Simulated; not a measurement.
**GaBHO (doublet): geometry optimisation**

Where does this start of GaBHO (doublet) end when it is relaxed?

The runs use an electronic-structure code, Gaussian basis; UKS PBE0/def2-TZVP.

## 1. The system as given

4 atoms, charge 0, spin multiplicity 2.

Atoms are counted from 1 here; the program's logs count them from 0.

Bond lengths: B1–O2 1.316 Å, B1–H4 1.184 Å, O2–Ga3 1.802 Å. Angles: O2–B1–H4 122.6°, B1–O2–Ga3 179.8°.

Geometry (Å):

```xyz
4

B    -0.93910   -0.28254   -0.00237
O     0.37572   -0.23370   -0.00156
Ga    2.17716   -0.17407   -0.00052
H    -1.61378    0.69031    0.00445
```

The start was built by rule and, where that kept it together, relaxed with GFN2-xTB. Sticks and bond lists go by distance. No spin-orbit coupling is included. 

## 2. The run

in.yaml reads:

```yaml
crystal:
  periodic: [false, false, false]
  atoms:
    - {symbol: B, position_ang: [-0.939096, -0.282543, -0.002374]}
    - {symbol: O, position_ang: [0.375722, -0.233699, -0.001563]}
    - {symbol: Ga, position_ang: [2.177158, -0.174069, -0.000515]}
    - {symbol: H, position_ang: [-1.613784, 0.690310, 0.004452]}
basis:
  gaussian: {orbitals: def2-TZVP}
magnetization: {spin_polarized: true, initial_magnetization: 1}
hamiltonian: {xc: pbe0}
relax: {f_tol: 0.004, max_steps: 80}
```

The run is started by

```
$ dft run in.yaml --threads 1 --pin off --events-out ev --progress --plain --max-ram 2176MiB
```

Standard output:

```text
Functional definition: PBE0
  name "PBE0"
  cite "Adamo & Barone, J. Chem. Phys. 110, 6158 (1999) doi:10.1063/1.478522"
  cite "Perdew, Burke & Ernzerhof, Phys. Rev. Lett. 77, 3865 (1996) doi:10.1103/PhysRevLett.77.3865"
  parent pbe
  parameter a = 0.25
  parameter kappa = 0.804
  parameter beta = 0.06672455060314922
  exchange = (1 - a)*pbe_x(kappa = kappa, mu = beta*pi^2/3) + a*exact_x
  correlation = pbe_c(beta = beta)
777 factors; their error is unknown
mean field evaluation 1: about -55102.4019 eV, gradient 4.1e1 eV
mean field evaluation 2: about -55062.5182 eV, gradient 1.0e2 eV
mean field evaluation 4: about -55108.1994 eV, gradient 3.9e0 eV
mean field evaluation 8: about -55108.2319 eV, gradient 6.6e-2 eV
mean field evaluation 16: about -55108.4265 eV, gradient 1.3e-4 eV
mean field -55108.42650814 eV, -2025.1973203409 hartree, gradient 5.8e-5 eV, S^2 0.753164; 0 other end points of the search recorded, 0 dependent functions left out
the calculation of the forces begins
reference -55108.42653560 eV, -2025.1973213500 hartree; 23, 22 occupied and 93, 94 virtual orbitals, 777 factors
relax step   1: F+E_penalty+E_count = -55108.42650814 eV  Δ(F+E_penalty+E_count) = +0.000e0 eV  max|allowed force component| = 9.639e-1 eV/Å  Δτ_max = 0.0000 Å  (32 SCF iters, accepted)
these checks for a lower state are left out or cut short: starts, cluster_reference, orbital_swaps, neighbouring_geometries, increment
777 factors; their error is unknown
mean field -55108.44864013 eV, -2025.1981336767 hartree, gradient 1.7e-5 eV, S^2 0.753311; 0 other end points of the search recorded, 0 dependent functions left out
the calculation of the forces begins
reference -55108.44866768 eV, -2025.1981346890 hartree; 23, 22 occupied and 93, 94 virtual orbitals, 777 factors
relax step   2: F+E_penalty+E_count = -55108.44864013 eV  Δ(F+E_penalty+E_count) = -2.213e-2 eV  max|allowed force component| = 6.549e-1 eV/Å  Δτ_max = 0.0301 Å  (37 SCF iters, accepted)
these checks for a lower state are left out or cut short: starts, cluster_reference, orbital_swaps, neighbouring_geometries, increment
777 factors; their error is unknown
mean field evaluation 32: about -55108.4577 eV, gradient 2.5e-5 eV
mean field -55108.45771051 eV, -2025.1984670071 hartree, gradient 2.5e-5 eV, S^2 0.753563; 0 other end points of the search recorded, 0 dependent functions left out
the calculation of the forces begins
reference -55108.45773819 eV, -2025.1984680241 hartree; 23, 22 occupied and 93, 94 virtual orbitals, 777 factors
relax step   3: F+E_penalty+E_count = -55108.45771051 eV  Δ(F+E_penalty+E_count) = -9.070e-3 eV  max|allowed force component| = 3.238e-2 eV/Å  Δτ_max = 0.0265 Å  (35 SCF iters, accepted)
these checks for a lower state are left out or cut short: starts, cluster_reference, orbital_swaps, neighbouring_geometries, increment
777 factors; their error is unknown
mean field -55108.45785618 eV, -2025.1984723604 hartree, gradient 1.6e-5 eV, S^2 0.753576; 0 other end points of the search recorded, 0 dependent functions left out
the calculation of the forces begins
reference -55108.45788387 eV, -2025.1984733779 hartree; 23, 22 occupied and 93, 94 virtual orbitals, 777 factors
relax step   4: F+E_penalty+E_count = -55108.45785618 eV  Δ(F+E_penalty+E_count) = -1.457e-4 eV  max|allowed force component| = 3.007e-2 eV/Å  Δτ_max = 0.0034 Å  (37 SCF iters, accepted)
these checks for a lower state are left out or cut short: starts, cluster_reference, orbital_swaps, neighbouring_geometries, increment
777 factors; their error is unknown
mean field -55108.45845722 eV, -2025.1984944480 hartree, gradient 1.1e-5 eV, S^2 0.753421; 0 other end points of the search recorded, 0 dependent functions left out
the calculation of the forces begins
reference -55108.45848492 eV, -2025.1984954660 hartree; 23, 22 occupied and 93, 94 virtual orbitals, 777 factors
relax step   5: F+E_penalty+E_count = -55108.45845722 eV  Δ(F+E_penalty+E_count) = -6.010e-4 eV  max|allowed force component| = 1.222e-1 eV/Å  Δτ_max = 0.0516 Å  (37 SCF iters, accepted)
these checks for a lower state are left out or cut short: starts, cluster_reference, orbital_swaps, neighbouring_geometries, increment
777 factors; their error is unknown
mean field -55108.45861526 eV, -2025.1985002561 hartree, gradient 1.6e-5 eV, S^2 0.753415; 0 other end points of the search recorded, 0 dependent functions left out
the calculation of the forces begins
reference -55108.45864304 eV, -2025.1985012768 hartree; 23, 22 occupied and 93, 94 virtual orbitals, 777 factors
relax step   6: F+E_penalty+E_count = -55108.45861526 eV  Δ(F+E_penalty+E_count) = -1.580e-4 eV  max|allowed force component| = 9.288e-2 eV/Å  Δτ_max = 0.0098 Å  (36 SCF iters, accepted)
these checks for a lower state are left out or cut short: starts, cluster_reference, orbital_swaps, neighbouring_geometries, increment
777 factors; their error is unknown
mean field -55108.45876286 eV, -2025.1985056803 hartree, gradient 1.7e-5 eV, S^2 0.753437; 0 other end points of the search recorded, 0 dependent functions left out
the calculation of the forces begins
reference -55108.45879061 eV, -2025.1985067000 hartree; 23, 22 occupied and 93, 94 virtual orbitals, 777 factors
relax step   7: F+E_penalty+E_count = -55108.45876286 eV  Δ(F+E_penalty+E_count) = -1.476e-4 eV  max|allowed force component| = 1.336e-3 eV/Å  Δτ_max = 0.0065 Å  (36 SCF iters, accepted)
777 factors; their error is unknown
mean field evaluation 64: about -55058.0499 eV, gradient 1.1e2 eV
mean field -55108.45876286 eV, -2025.1985056803 hartree, gradient 1.8e-5 eV, S^2 0.753437; 1 other end points of the search recorded, 0 dependent functions left out
the calculation of the forces begins
reference -55108.45879061 eV, -2025.1985067000 hartree; 23, 22 occupied and 93, 94 virtual orbitals, 777 factors
Total energy: -55108.45879061 eV, -2025.1985067000 hartree
Atom 0 at    -0.918263    -0.263653    -0.002228 Å, force    -0.000742    -0.001336    -0.000010 eV/Å
Atom 1 at     0.383466    -0.172164    -0.001117 Å, force    -0.000590    -0.000215    -0.000002 eV/Å
Atom 2 at     2.229480    -0.228995    -0.000894 Å, force     0.000737     0.000512     0.000004 eV/Å
Atom 3 at    -1.694683     0.664812     0.004239 Å, force     0.000596     0.001039     0.000008 eV/Å
Dipole moment:     0.523328     0.097934     0.000890 e Å
```

It took 28 s on 1 thread of Intel Xeon Platinum 8488C, shared host; peak memory 0.28 GiB.

Relaxation path:

| step | energy from step 1 (eV) | largest force component (eV/Å) |
| --- | --- | --- |
| 1 | 0.0000 | 0.9639 |
| 2 | -0.0221 | 0.6549 |
| 3 | -0.0312 | 0.0324 |
| 4 | -0.0313 | 0.0301 |
| 5 | -0.0319 | 0.1222 |
| 6 | -0.0321 | 0.0929 |
| 7 | -0.0323 | 0.0013 |

Bonds that changed most:

| bond | before (Å) | after (Å) | change (Å) |
| --- | --- | --- | --- |
| O2–Ga3 | 1.802 | 1.847 | +0.044 |
| B1–H4 | 1.184 | 1.210 | +0.026 |
| B1–O2 | 1.316 | 1.305 | -0.011 |

Mulliken charges at the end point, from the report:

| atom | value (e) |
| --- | --- |
| B1 | 0.00 |
| O2 | -0.31 |
| Ga3 | 0.29 |
| H4 | 0.02 |

At the end: Bond lengths: B1–O2 1.305 Å, B1–H4 1.210 Å, O2–Ga3 1.847 Å. Angles: O2–B1–H4 125.9°, B1–O2–Ga3 174.2°.

## 3. Summary of results

| quantity | value |
| --- | --- |
| steps | 7 |
| energy gained | 0.032 eV |
| shift from the start (rms) | 0.066 Å |
| total energy | -55108.4588 eV |
| dipole moment | 2.56 D |
| ⟨S²⟩ | 0.753 |

**Reading.** The bonds of the start are those of the end. O2–Ga3 went from 1.802 to 1.847 Å. No vibrations were run, so this is a stationary point, not a proven minimum, and this spin need not be the ground state's.
